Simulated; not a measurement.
**GePt3: optical response**

This session takes GePt3 and sets out to tighten the relaxation for response calculations, get the dielectric function, derive Seebeck coefficients and conductivity over τ and compute the clamped-ion elastic constants.

Program: an electronic-structure code. Level of theory: DFT PBEsol, scalar-relativistic, plane waves, PAW. These are calculated values, not measurements.

1 further run of the same task is left out (set aside as unsound or not needed).

## Step 1: Starting point

Symmetry: C2/m, No. 12, monoclinic system. The conventional cell has a = 7.834 Å, b = 7.825 Å, c = 5.474 Å, α = 90.00°, β = 134.05°, γ = 90.00°. Ge (site symmetry m) is surrounded by 6 Pt at 2.45 to 2.59 Å. Pt (site symmetry 2) has 4 Ge at 2.57 to 2.97 Å and 8 Pt at 2.78 to 2.85 Å in its first shell of neighbours. Pt (site symmetry m) has 2 Ge at 2.45 to 2.59 Å and 8 Pt at 2.78 to 2.85 Å in its first shell of neighbours. Pt (site symmetry 2) has 2 Ge at 2.51 Å and 8 Pt at 2.79 to 2.84 Å in its first shell of neighbours.

Coordinates:

```cif
data_structure
_symmetry_space_group_name_H-M 'C2/m'
_symmetry_Int_Tables_number 12
_cell_length_a 7.8340
_cell_length_b 7.8246
_cell_length_c 5.4742
_cell_angle_alpha 90.000
_cell_angle_beta 134.045
_cell_angle_gamma 90.000
_cell_volume 241.20
loop_
_atom_site_label
_atom_site_type_symbol
_atom_site_symmetry_multiplicity
_atom_site_Wyckoff_symbol
_atom_site_fract_x
_atom_site_fract_y
_atom_site_fract_z
_atom_site_occupancy
Ge1 Ge 4 i 0.76990 0.50000 0.49802 1
Pt1 Pt 4 h 0.00000 0.73474 0.50000 1
Pt2 Pt 4 i 0.22010 0.50000 0.04515 1
Pt3 Pt 4 g 0.00000 0.19876 0.00000 1
```

It goes back to an entry of the Materials Project, which need not be the stable form.

This cell was relaxed beforehand with the same method: volume 15.07 Å³/atom, gap on the mesh none (metal).

## Step 2: A stricter relaxation, with the smearing for a metal

Response functions are second derivatives at a minimum, so forces and stress are first brought close to zero on the mesh and occupations that the response runs use.

input.yaml

```yaml
crystal:
  lattice:
    - [3.9166820839, -3.9122995408, 0.0509582888]
    - [3.9166820839, 3.9122995408, 0.0509582888]
    - [-3.8566661106, 0.0, 3.8849823593]
  atoms:
    - { symbol: Ge, position: [0.2699037747, 0.2699037747, 0.4980212738] }
    - { symbol: Ge, position: [0.7300962253, 0.7300962253, 0.5019787262] }
    - { symbol: Pt, position: [0.2652595131, 0.7347404869, 0.5] }
    - { symbol: Pt, position: [0.7347404869, 0.2652595131, 0.5] }
    - { symbol: Pt, position: [0.7201047791, 0.7201047791, 0.0451531366] }
    - { symbol: Pt, position: [0.2798952209, 0.2798952209, 0.9548468634] }
    - { symbol: Pt, position: [0.8012390089, 0.1987609911, 0.0] }
    - { symbol: Pt, position: [0.1987609911, 0.8012390089, 0.0] }
basis:
  ecutwfc: 420
kpoints:
  mp_grid: { grid: [8, 8, 10] }
hamiltonian:
  xc: pbesol
scf:
  occupations: { method: fermi_dirac, width: 0.15 }
output:
  forces: true
  stress: true
  eigenvalues: true
relax:
  adjacent_minimum: "off"
  f_tol: 0.001
  max_steps: 60
  cell: { stress_tol: 0.01 }
```

Launch:

```sh
$ dft run input.yaml --threads 4 --pin off --max-ram 12288MiB --backend cpu --events-out ev --progress --plain --runs-dir out
```

The program printed:

```text
Warning: RAYON_NUM_THREADS=4 ignored (pool sized by the plan → 4); use --threads N
band count auto-derived: 83 (N_el = 136.0; filled up to band 68; 82 by the electrons, moments and atoms)
Engine: dft, x86_64-unknown-linux-gnu
Pseudopotentials: kind: paw
Pseudopotential: Ge, paw, valence charge 14, recommended cutoff 420 eV (normal), Ge.paw
Pseudopotential: Pt, paw, valence charge 18, recommended cutoff 420 eV (normal), Pt.paw
Functional definition: PBEsol
  exchange = pbesol_x
  correlation = pbesol_c
Crystal: 8 atoms, lattice volume = 120.599 Å³
Basis set: ecut = 420 eV, 2353 PW (Γ), exchange–correlation on 80×80×80 points (8 copies of the dense FFT grid, shifted against one another)
Bands: 83, of which v1, the nominal top of the filled ones, is band 68 counted from 1 (67 counted from 0)
Symmetry: 4 space group operations
Space group: C2/m (ITA 12), of the structure as read, at distance tolerance 4.9e-5 Å
k-points: 186 of 640
Non-local potential: Ge, projectors of the file, l = 0: 2, l = 1: 2, l = 2: 3, l = 3: 1
Non-local potential: Pt, projectors of the file, l = 0: 3, l = 1: 2, l = 2: 2, l = 3: 1
PAW form: soft (Blöchl's): semilocal exchange-correlation on the pseudo side does not see the compensation charge
PAW frozen core: Ge, regenerated for the run's functional, and the local potential with it (the file was generated under x = pbe(κ = 0.804, μ = 0.2195149727645171), c = pbe(β = 0.06672455060314922))
PAW frozen core: Pt, regenerated for the run's functional, and the local potential with it (the file was generated under x = pbe(κ = 0.804, μ = 0.2195149727645171), c = pbe(β = 0.06672455060314922))
PAW one-centre angular grid: Ge, 590 points (default); XC on 64 Gauss nodes
PAW one-centre angular grid: Pt, 590 points (default); XC on 64 Gauss nodes
Initial density: superposition of atomic densities (neutral atoms: chi_scale 0, normalization atom), corrected by the library's trained network
Initial wavefunctions: pseudopotential atomic-orbital guess
Functional: x = pbesol(κ = 0.804, μ = 0.12345679012345678), c = pbesol(β = 0.046)
SCF iter   1: F=—  HF=-82812.753605 eV  |F-HF|=—  |Δ(HF+E_count)|=         —  Δρ=7.92e-3  dr2=5.29e-2  ethr=1.77e-3  ⟨swp⟩=5.0  Hψ=51401  notcnv=0  defer=185
preconditioner: auto → Kerker (q_TF=auto, 2.783 Å⁻¹)  [metal: Δε(μ)=0.009 eV  Ē_g=13.980 eV  σ=0.150 eV  W_gap=0.01  n_scr=54 (ndim 8)  ℏωp=31.7 eV  f_vac=0.000  D(μ)=2.47/eV (n_scr^D=14)]
SCF iter   2: F=—  HF=-82812.747723 eV  |F-HF|=—  |Δ(HF+E_count)|=   5.88e-3  Δρ=4.14e-3  dr2=1.36e-2  ethr=3.89e-5  ⟨swp⟩=2.0  Hψ=21681  notcnv=0  defer=185
SCF iter   3: F=—  HF=-82812.745485 eV  |F-HF|=—  |Δ(HF+E_count)|=   2.24e-3  Δρ=7.61e-4  dr2=3.46e-4  ethr=1.00e-5  ⟨swp⟩=2.0  Hψ=20377  notcnv=0  defer=185
SCF iter   4: F=—  HF=-82812.745360 eV  |F-HF|=—  |Δ(HF+E_count)|=   1.25e-4  Δρ=3.16e-4  dr2=6.59e-5  ethr=2.55e-7  ⟨swp⟩=2.0  Hψ=18019  notcnv=0  defer=185
SCF iter   5: F=—  HF=-82812.745359 eV  |F-HF|=—  |Δ(HF+E_count)|=   1.25e-6  Δρ=7.02e-5  dr2=6.00e-6  ethr=4.85e-8  ⟨swp⟩=2.0  Hψ=16916  notcnv=0  defer=185
SCF iter   6: F=—  HF=-82812.745358 eV  |F-HF|=—  |Δ(HF+E_count)|=   5.75e-7  Δρ=1.57e-5  dr2=3.17e-7  ethr=4.41e-9  ⟨swp⟩=2.7  Hψ=25309  notcnv=0  defer=185
SCF iter   7: F=-82812.745358 eV  HF=-82812.745358 eV  |F-HF|=1.63e-8  |Δ(HF+E_count)|=   7.20e-8  Δρ=3.98e-6  dr2=2.54e-8  ethr=7.35e-11  ⟨swp⟩=8.6  Hψ=60785  notcnv=0
SCF 1 converged in 7 iterations: F = -82812.745358 eV  dr2 = 2.54e-8
relax step   1: F+E_penalty+E_count = -82812.74535818 eV  Δ(F+E_penalty+E_count) = +0.000e0 eV  max|allowed force component| = 1.027e-2 eV/Å  Δτ_max = 0.0000 Å  P = +0.133 GPa  Ω = 120.599 Å³  (7 SCF iters, dr2 threshold 1.00e-7 eV, accepted)
[... from here on, the SCF cycles and remarks between the steps are left out ...]
relax step   2: F+E_penalty+E_count = -82812.74527645 eV  Δ(F+E_penalty+E_count) = +8.174e-5 eV  max|allowed force component| = 6.541e-3 eV/Å  Δτ_max = 0.0027 Å  P = -0.253 GPa  Ω = 120.806 Å³  energy of the carried Pulay correction = -8.118e-5 eV  (6 SCF iters, dr2 threshold 7.96e-8 eV, rejected (line search))
relax step   3: F+E_penalty+E_count = -82812.74542379 eV  Δ(F+E_penalty+E_count) = -6.561e-5 eV  max|allowed force component| = 6.087e-3 eV/Å  Δτ_max = 0.0016 Å  P = +0.001 GPa  Ω = 120.670 Å³  energy of the carried Pulay correction = -2.771e-5 eV  (8 SCF iters, accepted)
relax step   4: F+E_penalty+E_count = -82812.74547238 eV  Δ(F+E_penalty+E_count) = -4.859e-5 eV  max|allowed force component| = 5.609e-3 eV/Å  Δτ_max = 0.0026 Å  P = -0.041 GPa  Ω = 120.693 Å³  energy of the carried Pulay correction = -3.691e-5 eV  (6 SCF iters, dr2 threshold 2.32e-9 eV, accepted)
relax step   5: F+E_penalty+E_count = -82812.74542024 eV  Δ(F+E_penalty+E_count) = +5.214e-5 eV  max|allowed force component| = 1.103e-2 eV/Å  Δτ_max = 0.0071 Å  P = -0.072 GPa  Ω = 120.671 Å³  energy of the carried Pulay correction = -2.841e-5 eV  (7 SCF iters, dr2 threshold 5.56e-9 eV, rejected (line search))
relax step   6: F+E_penalty+E_count = -82812.74551877 eV  Δ(F+E_penalty+E_count) = -4.639e-5 eV  max|allowed force component| = 1.005e-3 eV/Å  Δτ_max = 0.0034 Å  P = +0.003 GPa  Ω = 120.663 Å³  energy of the carried Pulay correction = -2.519e-5 eV  (9 SCF iters, accepted)
relax step   7: F+E_penalty+E_count = -82812.74551880 eV  Δ(F+E_penalty+E_count) = -3.465e-8 eV  max|allowed force component| = 3.858e-4 eV/Å  Δτ_max = 0.0003 Å  P = -0.002 GPa  Ω = 120.664 Å³  energy of the carried Pulay correction = -2.558e-5 eV  (6 SCF iters, dr2 threshold 6.31e-11 eV, accepted)
relax step   8: F+E_penalty+E_count = -82812.74554618 eV  Δ(F+E_penalty+E_count) = -2.737e-5 eV  max|allowed force component| = 3.910e-4 eV/Å  Δτ_max = 0.0000 Å  P = -0.002 GPa  Ω = 120.664 Å³  stress off target by 4.10e-3 GPa  SCF on the basis re-selected at this cell (its energy is not comparable with the rows above)  (9 SCF iters)
basis re-selected at this cell: Δ(F+E_penalty+E_count) = -2.737e-5 eV, ΔP = -0.000 GPa vs the last step (what re-selecting the basis moved, of the pressure what is left beyond the Pulay correction that the steps carried, after the strain that the cell walked since its last selection, with what the two solves' SCF thresholds leave and, on support functions, any second-order correction that the steps lacked; it is no measure of the basis error at this ecutwfc). This SCF's stress stands 4.10e-3 GPa from its target on what of the cell is left free (relax.cell.stress_tol is 1.00e-2 GPa) and its largest allowed force component is 3.91e-4 eV/Å (relax.f_tol is 1.00e-3 eV/Å): within both
SCF converged after 9 iterations
Free energy (F): -82812.745546 eV
Harris-Foulkes:  -82812.745546 eV  (|F-HF|=2.91e-11)
Internal energy: -82812.548042 eV  (E = F + TS)
E sigma→0 (E₀):  -82812.646794 eV
Entropy (-TS):   -0.197505 eV (-24.688 meV/atom)
Fermi energy:    21.305796 eV
--- Per-component energies (eV) ---
  E_band       = -984.231169
  E_kinetic    = 4061.389017
  E_local      = -12926.550842  (includes V_loc(G=0)·N_el)
  E_nonlocal   = 2061.844585
  E_hartree    = 5073.359442
  E_xc         = -1715.872144
  E_vxc        = -1949.243004  (∫ρ·V_xc dr)
  E_paw        = -59860.406215  (= ΣΔE_a)
  E_vpaw       = -2378.391679  (= ΣTr[D̂ρ^β])
  E_aug_tail   = 0.001871  (compensation charges beyond the density's cutoff)
  E_ewald      = -19509.871514
  E_core_change = 3.557760  (= ΣΔE_core)
  E_smearing   = -0.197505  (= −TS)
  E_closure    = 0.000000  (closes the sum)
  Σ components = -82812.745546   (vs F -82812.745546, Δ=0.00e0)
--- Forces (eV/Å), atoms counted from 1 ---
  atom   1  Ge    -0.00018735     0.00000000    -0.00029675
  atom   2  Ge     0.00018735    -0.00000000     0.00029675
  atom   3  Pt     0.00000000     0.00018507    -0.00000000
  atom   4  Pt    -0.00000000    -0.00018507     0.00000000
  atom   5  Pt     0.00020117     0.00000000     0.00025796
  atom   6  Pt    -0.00020117    -0.00000000    -0.00025796
  atom   7  Pt     0.00000000    -0.00039102    -0.00000000
  atom   8  Pt    -0.00000000     0.00039102     0.00000000
  max |Σ_I F_I| component: 2.71e-20 eV/Å
--- Stress (GPa, compression-positive) ---
       -0.001534       0.000000      -0.000919
        0.000000      -0.004104      -0.000000
       -0.000919      -0.000000      -0.000515
  P = ⅓ Tr σ = -0.0021 GPa (-0.021 kbar)
--- Band table (eV; the first three rows and the last of 186) ---
  k-point 0: bands = ["-77.3729", "-77.3641", "-77.3495", "-77.3480", "-77.3366", "-77.3314", "-31.7595", "-31.7542", "-31.7453", "-31.7143", "-31.6862", "-31.6717", "-31.6672", "-31.6376", "-31.5432", "-31.5262", "-31.5173", "-31.4933", "-31.4431", "-31.4190", "-31.3967", "-31.3937", "-31.3937", "-31.3769", "-3.9680", "-3.9638", "-3.9594", "-3.9503", "-3.9464", "-3.9453", "-3.9411", "-3.9408", "-3.9385", "-3.9290", "8.6170", "10.7107", "13.9770", "14.7912", "14.8267", "14.9399", "15.2106", "15.2849", "15.4907", "15.4916", "16.2028", "16.6361", "16.7385", "17.1757", "17.3565", "17.5387", "17.6321", "17.7025", "18.2811", "18.3285", "18.4227", "18.4612", "18.5128", "18.5184", "18.5334", "18.9244", "19.2504", "19.5493", "19.5531", "19.8475", "20.2329", "20.5169", "20.6206", "21.3092", "21.3518", "21.3973", "21.6786", "22.0186", "22.4880", "22.7569", "24.9583", "25.2260", "25.2571", "27.3529", "27.8889", "29.3827", "30.0219", "30.3779", "32.8821"]
[... 3 lines left out ...]
--- Relaxed structure (7 steps of the walk, 5 accepted, 1 SCFs on fresh bases) ---
  F+E_penalty+E_count = -82812.74554618 eV   max|allowed force component| = 3.910e-4 eV/Å   (the final SCF, on the basis selected at the relaxed cell)
  cell:  # Å, volume = 120.6641 Å³
    - [3.9164356299092264, -3.9092209541601544, 0.050052363587388744]
    - [3.9164356299092264, 3.9092209541601544, 0.050052363587388744]
    - [-3.857404772399524, -1.4121862738844463e-18, 3.891342280876844]
  atoms:
    - { symbol: Ge, position: [0.26972233944870755, 0.26972233944870755, 0.4983064919596755] }
    - { symbol: Ge, position: [0.7302776605512924, 0.7302776605512924, 0.5016935080403246] }
    - { symbol: Pt, position: [0.2646798171749162, 0.7353201828250838, 0.5000000000000001] }
    - { symbol: Pt, position: [0.7353201828250838, 0.2646798171749162, 0.5000000000000001] }
    - { symbol: Pt, position: [0.7187910764402774, 0.7187910764402774, 0.04365493320289647] }
    - { symbol: Pt, position: [0.2812089235597227, 0.2812089235597227, 0.9563450667971038] }
    - { symbol: Pt, position: [0.801927582833511, 0.19807241716648916, 0.0] }
    - { symbol: Pt, position: [0.19807241716648916, 0.801927582833511, 0.0] }
```

Wall time 1.7 min (4 threads of Intel Xeon 6975P-C (Granite Rapids), shared host); peak memory 1.6 GiB.

Step by step:

```
step  E - E(step 1) (eV/cell)  largest force component (eV/Å)  pressure (GPa)  volume (Å³)
   1                   0.0000                          0.0103            0.13       120.60
   2                   0.0001                          0.0065           -0.25       120.81
   3                  -0.0001                          0.0061            0.00       120.67
   4                  -0.0001                          0.0056           -0.04       120.69
   5                  -0.0001                          0.0110           -0.07       120.67
   6                  -0.0002                          0.0010            0.00       120.66
   7                  -0.0002                          0.0004            0.00       120.66
   8                  -0.0002                          0.0004            0.00       120.66
```

Step 1 is the start. Step 8 repeats the geometry before it on a plane-wave basis chosen anew for that cell, so its energy need not be comparable with the rows above. Steps 2, 5 were tried and not accepted.

Lengths and angles in the start's conventional setting:

|  | before | after | change |
| --- | --- | --- | --- |
| a (Å) | 7.834 | 7.834 | 0.0 % |
| b (Å) | 7.825 | 7.818 | -0.1 % |
| c (Å) | 5.474 | 5.479 | +0.1 % |
| β (°) | 134.05 | 134.02 | 0.0 % |
| volume (Å³/atom) | 15.07 | 15.08 | +0.1 % |
| shortest distance (Å) | 2.447 | 2.448 | 0.0 % |
| space group (0.01 Å) | C2/m | C2/m | same |

Forces and stress were held to the start's 4 operations: a distortion of lower symmetry was not tested.

## Step 3: Optical spectrum

input.yaml

```yaml
crystal:
  lattice:
    - [3.9164356299, -3.9092209542, 0.0500523636]
    - [3.9164356299, 3.9092209542, 0.0500523636]
    - [-3.8574047724, 0.0, 3.8913422809]
  atoms:
    - { symbol: Ge, position: [0.2697223394, 0.2697223394, 0.498306492] }
    - { symbol: Ge, position: [0.7302776606, 0.7302776606, 0.501693508] }
    - { symbol: Pt, position: [0.2646798172, 0.7353201828, 0.5] }
    - { symbol: Pt, position: [0.7353201828, 0.2646798172, 0.5] }
    - { symbol: Pt, position: [0.7187910764, 0.7187910764, 0.0436549332] }
    - { symbol: Pt, position: [0.2812089236, 0.2812089236, 0.9563450668] }
    - { symbol: Pt, position: [0.8019275828, 0.1980724172, 0.0] }
    - { symbol: Pt, position: [0.1980724172, 0.8019275828, 0.0] }
basis:
  ecutwfc: 420
kpoints:
  mp_grid: { grid: [8, 8, 10] }
hamiltonian:
  xc: pbesol
scf:
  occupations: { method: fermi_dirac, width: 0.15 }
  n_extra_bands: 32
output:
  eigenvalues: true
  optics: { e_range: [0, 14], sigma: 0.1, nscf_kmesh: { grid: [14, 14, 14] } }
checkpoint:
  read: start.run
  write: ck
  compress: false
  write_wavefunctions: false
  write_every: 100000
```

Launch:

```sh
$ dft run input.yaml --threads 4 --pin off --max-ram 12288MiB --backend cpu --events-out ev --progress --plain --runs-dir out
```

The program printed:

```text
Warning: checkpoint.read: basis.xc_grid differs: saved 2, current 1 (points along each axis for each point of the dense box; where the key is left out runs that use forces, runs that use the stress, dielectric runs by a finite field, finite-displacement phonons, runs of phonons.displacement_patterns under a GGA or a meta-GGA, phonons by method: dfpt, dielectric runs by the response, runs on support functions, runs on PAW files under a meta-GGA or a hybrid on one, runs at kind: all_electron or under a hybrid on a GGA, runs under a text's formulas of a gradient, and runs on PAW files that evaluate rPW86 or Becke's exchange or LYP's correlation can take a finer level, which can go by the root key accuracy; a number is taken as typed: the saved number, typed, holds this deck to the state's level, where the deck is accepted there); the SCF iterates at this deck's level from the saved density; a trajectory continued from that state goes on on another energy surface; basis.xc_grid: 2, typed and accepted, keeps it on the saved one
Warning: RAYON_NUM_THREADS=4 ignored (pool sized by the plan → 4); use --threads N
scf.n_extra_bands = 32 over 68 filled bands (N_el = 136.0): the run solves 100 bands
[... 7 set-up lines as earlier in the session ...]
Crystal: 8 atoms, lattice volume = 120.664 Å³
Basis set: ecut = 420 eV, 2353 PW (Γ)
Bands: 100, of which v1, the nominal top of the filled ones, is band 68 counted from 1 (67 counted from 0)
[... 2 set-up lines as earlier in the session ...]
k-points: 186 of 640
[... 7 set-up lines as earlier in the session ...]
Initial density: read from a saved state, or passed on in memory by an earlier SCF of this step, an earlier step, the calling program or the single point that the run made first
[... 2 set-up lines as earlier in the session ...]
iter 1 solved again at ethr=3.55e-8 eV; its pass at ethr=3.10e-3 eV (dr2=4.82e-5 eV) is discarded
SCF iter   1: F=—  HF=-82812.745524 eV  |F-HF|=—  |Δ(HF+E_count)|=         —  Δρ=2.97e-7  dr2=6.94e-11  ethr=3.55e-8  ⟨swp⟩=3.4  Hψ=115526  notcnv=0
eigensolver tolerance schedule: the retry pair's looser diagonalisation over-reported the residual by 695199.30 of it (diagonalisation noise at an unbounded share of the residual, at the tolerance the schedule requests for it); recorded, not acted on — ethr = c·dr2/N_el stays at c = 1.0e-1
preconditioner: auto → Kerker (q_TF=auto, 2.783 Å⁻¹)  [metal: Δε(μ)=0.030 eV  Ē_g=19.006 eV  σ=0.150 eV  W_gap=0.05  n_scr=54 (ndim 8)  ℏωp=31.7 eV  f_vac=0.000  D(μ)=2.42/eV (n_scr^D=14)]
SCF iter   2: F=—  HF=-82812.745526 eV  |F-HF|=—  |Δ(HF+E_count)|=   2.47e-6  Δρ=1.57e-7  dr2=1.45e-11  ethr=1.00e-12  ⟨swp⟩=3.1  Hψ=39384  notcnv=0
iter 3 did not close the SCF: its close was put off for the readings that it lacked (scf_convergence_deferred on its scf_iter line)
SCF iter   3: F=-82812.745526 eV  HF=-82812.745526 eV  |F-HF|=0.00e0  |Δ(HF+E_count)|=    0.00e0  Δρ=1.07e-7  dr2=8.23e-12  ethr=1.00e-12  ⟨swp⟩=1.0  Hψ=18538  notcnv=0
iter 4 did not close the SCF: its close was put off for the readings that it lacked (scf_convergence_deferred on its scf_iter line)
SCF iter   4: F=-82812.745526 eV  HF=-82812.745526 eV  |F-HF|=1.46e-11  |Δ(HF+E_count)|=  1.46e-11  Δρ=2.73e-8  dr2=7.70e-13  ethr=1.00e-12  ⟨swp⟩=1.0  Hψ=18553  notcnv=0
iter 5 did not close the SCF: its close was put off for the readings that it lacked (scf_convergence_deferred on its scf_iter line)
SCF iter   5: F=-82812.745526 eV  HF=-82812.745526 eV  |F-HF|=1.46e-11  |Δ(HF+E_count)|=  1.46e-11  Δρ=1.55e-8  dr2=1.30e-13  ethr=1.00e-12  ⟨swp⟩=1.0  Hψ=18520  notcnv=0
iter 6 did not close the SCF: its close was put off for the readings that it lacked (scf_convergence_deferred on its scf_iter line)
SCF iter   6: F=-82812.745526 eV  HF=-82812.745526 eV  |F-HF|=2.91e-11  |Δ(HF+E_count)|=  2.91e-11  Δρ=5.06e-9  dr2=1.53e-14  ethr=1.00e-12  ⟨swp⟩=1.0  Hψ=18520  notcnv=0
SCF iter   7: F=-82812.745526 eV  HF=-82812.745526 eV  |F-HF|=1.46e-11  |Δ(HF+E_count)|=    0.00e0  Δρ=2.63e-9  dr2=4.51e-15  ethr=1.00e-12  ⟨swp⟩=2.2  Hψ=43385  notcnv=0
SCF 1 converged in 7 iterations: F = -82812.745526 eV  dr2 = 4.51e-15
NSCF: frozen V_eff on 744 k-points
Optics k sum: 0 of 744 k-points
[...]
```

Wall time 22 min (4 threads of Intel Xeon 6975P-C (Granite Rapids), shared host).

It was stopped at the time limit.

(Continued in part 2 of 2.)
